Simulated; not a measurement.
# TaBi3O7: a trial structure relaxed, part 3 of 3

Aim: relax TaBi3O7 from this start, structure listed in a database for this formula (Cm, No. 8), and see where it ends.

DFT PBE, scalar-relativistic, plane waves, PAW.

## 4. A run with other settings

The input, input.yaml:

```yaml
crystal:
  lattice:
    - [3.5297255357, -1.8658051452, -0.0250157102]
    - [3.5297255357, 1.8658051452, -0.0250157102]
    - [-2.4645926434, 0.0, 12.7786738304]
  atoms:
    - { symbol: Ta, position: [0.5538937292, 0.5538937292, 0.5064591966] }
    - { symbol: Bi, position: [-0.0069248785, -0.0069248785, 0.0150667985] }
    - { symbol: Bi, position: [0.2777093461, 0.2777093461, 0.7376218932] }
    - { symbol: Bi, position: [0.7381071949, 0.7381071949, 0.2778989836] }
    - { symbol: O, position: [0.5336679215, 0.5336679215, 0.6579065956] }
    - { symbol: O, position: [0.8151527339, 0.8151527339, 0.4703852166] }
    - { symbol: O, position: [0.926061688, 0.926061688, 0.825792841] }
    - { symbol: O, position: [0.0614838968, 0.0614838968, 0.1982331783] }
    - { symbol: O, position: [0.1596385374, 0.1596385374, 0.5451999306] }
    - { symbol: O, position: [0.4582661915, 0.4582661915, 0.3550054187] }
    - { symbol: O, position: [0.6697456392, 0.6697456392, 0.0230559473] }
basis:
  ecutwfc: 420
kpoints:
  mp_grid: { grid: [8, 8, 2] }
hamiltonian:
  xc: pbe
  dispersion: d3bjatm
scf:
  occupations: { method: gaussian, width: 0.02 }
  n_extra_bands: 32
output:
  forces: true
  eigenvalues: true
  stress: true
total_charge: -1
```

Command:

```bash
> dft run input.yaml --threads 1 --pin off --max-ram 2560MiB --backend cpu --events-out ev --progress --plain --runs-dir out
```

What it wrote, cut to the lines that bear on the results:

```text
Warning: RAYON_NUM_THREADS=1 ignored (pool sized by the plan → 1); use --threads N
scf.n_extra_bands = 32 over 51 filled bands (N_el = 101.0): the run solves 83 bands
[...]
Pseudopotentials: kind: paw
Pseudopotential: Ta, paw, valence charge 13, recommended cutoff 420 eV (normal), Ta.paw
Pseudopotential: Bi, paw, valence charge 15, recommended cutoff 420 eV (normal), Bi.paw
Pseudopotential: O, paw, valence charge 6, recommended cutoff 420 eV (normal), O.paw
[...]
  atom   5  O      0.10896211     0.00000000    -0.21769809
  atom   6  O      0.01820251    -0.00000000     0.27916903
  atom   7  O      0.13247307     0.00000000    -0.36120273
  atom   8  O     -0.01252128     0.00000000     0.36044296
[...]
--- Stress (GPa, compression-positive) ---
        0.008241      -0.000000      -0.120256
       -0.000000      -1.749078      -0.000000
       -0.120257      -0.000000      -0.491489
  P = ⅓ Tr σ = -0.7441 GPa (-7.441 kbar)
--- Band table (eV; the first three rows and the last of 42) ---
[...]
```

Run time: 46 s. Hardware: 1 thread of Intel Xeon Platinum 8488C (Sapphire Rapids), shared host; peak memory 0.77 GiB.

## 5. A look at that input

The run converged and reported no error. That alone doesn't make the input a sound one.

Look at the input: total_charge is -1. The typed charge changes the electron count, so this is no longer the system that was meant.

To undo it: delete total_charge (the default then holds).

| run | ending | energy change | pressure (GPa) | gap (eV) | force (eV/Å) | cycles | time |
| --- | --- | --- | --- | --- | --- | --- | --- |
| step 3 | converged | - | 0.0 | 1.91 | 0.00 | - | 13 min |
| altered | converged | not comparable | -0.7 | 0.00 | 0.79 | 12 | 46 s |

After a change of charge the difference of the totals has no physical meaning; the pressure goes from 0.0 to -0.7 GPa, the Fermi level moves into a band, so no gap parts filled from empty levels (it was 1.91 eV) and the largest force goes from 0.00 to 0.79 eV/Å. The dispersion term changed too.

## 6. Results

This closing draws on all 3 parts. Changes of volume or cell count from the first structure of part 1.

Formation energies count from the elements, computed with the same settings in runs not shown here.

```
                          quantity                                                                        value
               cell (conventional)  a = 7.060 Å, b = 3.732 Å, c = 13.014 Å, α = 90.00°, β = 101.32°, γ = 90.00°
                       space group                                                                   Cm (No. 8)
                            volume                                                                15.28 Å³/atom
                   gap on the mesh                                                                      1.91 eV
formation energy from the elements                                                               -1.602 eV/atom
```

What this shows: The space group stayed Cm, and from the first guess the volume went from 15.03 to 15.28 Å³/atom. With -1.60 eV/atom it lies under the elements, which doesn't yet make it stable against other compounds of them. These runs have no spin-orbit coupling; with Bi, Ta it would split and shift bands.

These are semilocal Kohn-Sham gaps, which aren't the measured quantity. Such gaps usually fall short of the measured ones; spin-orbit coupling, left out here, narrows gaps with Bi, so the two errors partly cancel.
